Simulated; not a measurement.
**The first electron to leave Mt³²⁺**

Mt³²⁺ stands in [Xe] 4f14 5d(3/2: 4, 5/2: 5). From which sub-shell is an electron easiest to take? Each removal is a run of its own. The parent's configuration is the lowest that an earlier search found at this level.

The numbers are computed with a radial shooting solver on a logarithmic mesh, Libxc functionals (Dirac Kohn-Sham, relativistic LDA (MacDonald-Vosko exchange, VWN5 correlation), spin-unpolarised, spherical densities, finite nucleus), except any that are marked as measured or tabulated.

2 further runs of the same task are left out: 2 set aside as unsound or not needed.

**1. What is computed**

- element: meitnerium (Z = 109)
- charge: +32
- electrons: 77
- configuration: [Xe] 4f14 5d(3/2: 4, 5/2: 5)
- nuclear rms radius: 6.0196 fm

In the logs a row gives level, spin channel, occupation and eigenvalue; Etot, Ekin, Encl (electron-nucleus), Eh (Hartree) and Exc are energies, all in hartree; err is the last residual, it the number of iterations.

A shell typed twice in an input gives the lower j, then the higher j.

**2. The parent, Mt³²⁺**

From an earlier run at this level the parent has E = -43361.816308 hartree and these outer levels (eV):

| level | occupation | energy (eV) |
| --- | --- | --- |
| 4d5/2 | 6 | -2258.8 |
| 4f5/2 | 6 | -1804.0 |
| 4f7/2 | 8 | -1772.7 |
| 5s1/2 | 2 | -1534.9 |
| 5p1/2 | 2 | -1434.4 |
| 5p3/2 | 4 | -1238.3 |
| 5d3/2 | 4 | -1086.6 |
| 5d5/2 | 5 | -1054.4 |

**3. Remove 5d5/2: [Xe] 4f14 5d(3/2: 4, 5/2: 4)**

The run's settings:

```text
Z 109
configuration [Xe] 4f14 5d4 5d4
relativity Dirac
functional lda_x_rel,vwn5
spin unpolarised
j_filling energy
nucleus finite rms 6.0196 fm
c 137.035999084
```

What it wrote:

```text
1s1/2   1   2.0000       -6512.08540710
2s1/2   1   2.0000       -1335.42140214
2p1/2   1   2.0000       -1300.15935113
2p3/2   1   4.0000        -965.16978709
3s1/2   1   2.0000        -382.09254668
3p1/2   1   2.0000        -365.16209384
3p3/2   1   4.0000        -284.41643485
3d3/2   1   4.0000        -258.10525165
3d5/2   1   6.0000        -243.70155307
4s1/2   1   2.0000        -132.61340486
4p1/2   1   2.0000        -124.43785197
4p3/2   1   4.0000        -101.36580984
4d3/2   1   4.0000         -88.64631777
4d5/2   1   6.0000         -84.74900103
4f5/2   1   6.0000         -68.04697669
4f7/2   1   8.0000         -66.89059497
5s1/2   1   2.0000         -57.98520171
5p1/2   1   2.0000         -54.28585699
5p3/2   1   4.0000         -47.00493632
5d3/2   1   4.0000         -41.41014985
5d5/2   1   4.0000         -40.20992763
Etot -43322.33746923577
Ekin 59805.69265258458
Encl -115343.3343121791
Eh 12682.00565248032
Exc -466.7014621215744
err 2.172233947807277e-08
it 14
```

E − E(parent) = 1074.3 eV.

**4. Remove 5d3/2: [Xe] 4f14 5d(3/2: 3, 5/2: 5)**

Changes since step 3:

```diff
@@ -1,3 +1,3 @@
 Z 109
-configuration [Xe] 4f14 5d4 5d4
+configuration [Xe] 4f14 5d3 5d5
 relativity Dirac
```

What it wrote:

```text
1s1/2   1   2.0000       -6512.15842639
2s1/2   1   2.0000       -1335.48325261
2p1/2   1   2.0000       -1300.22549242
2p3/2   1   4.0000        -965.23063049
3s1/2   1   2.0000        -382.13893192
3p1/2   1   2.0000        -365.20923475
3p3/2   1   4.0000        -284.46215789
3d3/2   1   4.0000        -258.15142603
3d5/2   1   6.0000        -243.74698126
4s1/2   1   2.0000        -132.65281871
4p1/2   1   2.0000        -124.47758680
4p3/2   1   4.0000        -101.40386284
4d3/2   1   4.0000         -88.68464878
4d5/2   1   6.0000         -84.78676195
4f5/2   1   6.0000         -68.08515043
4f7/2   1   8.0000         -66.92854843
5s1/2   1   2.0000         -58.01209371
5p1/2   1   2.0000         -54.31240882
5p3/2   1   4.0000         -47.02673507
5d3/2   1   3.0000         -41.43110677
5d5/2   1   5.0000         -40.22979499
Etot -43321.13670230067
Ekin 59802.00408218826
Encl -115335.44758653817
Eh 12678.932536493308
Exc -466.625734444067
err 2.1394539692645393e-08
it 14
```

E − E(parent) = 1106.9 eV.

**5. Remove 5p3/2: [Kr] 4d10 4f14 5s2 5p(1/2: 2, 3/2: 3) 5d(3/2: 4, 5/2: 5)**

Changes since step 4:

```diff
@@ -1,3 +1,3 @@
 Z 109
-configuration [Xe] 4f14 5d3 5d5
+configuration [Kr] 4d10 4f14 5s2 5p2 5p3 5d4 5d5
 relativity Dirac
```

What it wrote:

```text
1s1/2   1   2.0000       -6512.27671993
2s1/2   1   2.0000       -1335.51016216
2p1/2   1   2.0000       -1300.27416395
2p3/2   1   4.0000        -965.25532282
3s1/2   1   2.0000        -382.16676910
3p1/2   1   2.0000        -365.23785289
3p3/2   1   4.0000        -284.49118328
3d3/2   1   4.0000        -258.17159623
3d5/2   1   6.0000        -243.76814850
4s1/2   1   2.0000        -132.68620496
4p1/2   1   2.0000        -124.51097017
4p3/2   1   4.0000        -101.43771149
4d3/2   1   4.0000         -88.71624477
4d5/2   1   6.0000         -84.81845321
4f5/2   1   6.0000         -68.11726884
4f7/2   1   8.0000         -66.96078074
5s1/2   1   2.0000         -58.03709879
5p1/2   1   2.0000         -54.33709989
5p3/2   1   3.0000         -47.04755770
5d3/2   1   4.0000         -41.45050686
5d5/2   1   5.0000         -40.24835417
Etot -43315.540362781685
Ekin 59795.76474977936
Encl -115321.38123178857
Eh 12676.634722012932
Exc -466.5586027854006
err 1.942239243420517e-08
it 14
```

E − E(parent) = 1259.2 eV.

**6. Remove 5p1/2: [Kr] 4d10 4f14 5s2 5p(1/2: 1, 3/2: 4) 5d(3/2: 4, 5/2: 5)**

Changes since step 5:

```diff
@@ -1,3 +1,3 @@
 Z 109
-configuration [Kr] 4d10 4f14 5s2 5p2 5p3 5d4 5d5
+configuration [Kr] 4d10 4f14 5s2 5p1 5p4 5d4 5d5
 relativity Dirac
```

What it wrote:

```text
1s1/2   1   2.0000       -6512.64655325
2s1/2   1   2.0000       -1335.75509970
2p1/2   1   2.0000       -1300.53102215
2p3/2   1   4.0000        -965.48926380
3s1/2   1   2.0000        -382.37576563
3p1/2   1   2.0000        -365.45093092
3p3/2   1   4.0000        -284.69516229
3d3/2   1   4.0000        -258.37840333
3d5/2   1   6.0000        -243.97316704
4s1/2   1   2.0000        -132.86684462
4p1/2   1   2.0000        -124.69306902
4p3/2   1   4.0000        -101.60965737
4d3/2   1   4.0000         -88.88943626
4d5/2   1   6.0000         -84.98885234
4f5/2   1   6.0000         -68.29140448
4f7/2   1   8.0000         -67.13371785
5s1/2   1   2.0000         -58.14383626
5p1/2   1   1.0000         -54.44223435
5p3/2   1   4.0000         -47.12978977
5d3/2   1   4.0000         -41.52889338
5d5/2   1   5.0000         -40.32199568
Etot -43308.23936643895
Ekin 59764.01938060466
Encl -115269.24238730034
Eh 12663.275314557613
Exc -466.2916743008817
err 1.2407380797213376e-08
it 14
```

E − E(parent) = 1457.9 eV.

**7. What came out**

```csv
case,final configuration,Δ-SCF (eV),−ε of the level emptied (eV)
remove 5d5/2,"[Xe] 4f14 5d(3/2: 4, 5/2: 4)",1074.3,1054.4
remove 5d3/2,"[Xe] 4f14 5d(3/2: 3, 5/2: 5)",1106.9,1086.6
remove 5p3/2,"[Kr] 4d10 4f14 5s2 5p(1/2: 2, 3/2: 3) 5d(3/2: 4, 5/2: 5)",1259.2,1238.3
remove 5p1/2,"[Kr] 4d10 4f14 5s2 5p(1/2: 1, 3/2: 4) 5d(3/2: 4, 5/2: 5)",1457.9,1434.4
```

What this shows: Removal from 5d5/2 costs least (1074.3 eV), ahead of 5d3/2 (1106.9 eV). 5d5/2 is also the highest occupied level of the parent. NIST lists 1072 eV (theoretical), between the same two configurations. Spin polarisation and multiplet splitting are left out, so open shells lie too high by an amount that depends on their filling.

Time and hardware: 5 timed runs behind this needed 0.11 s of wall time each, on one thread (processor not recorded).
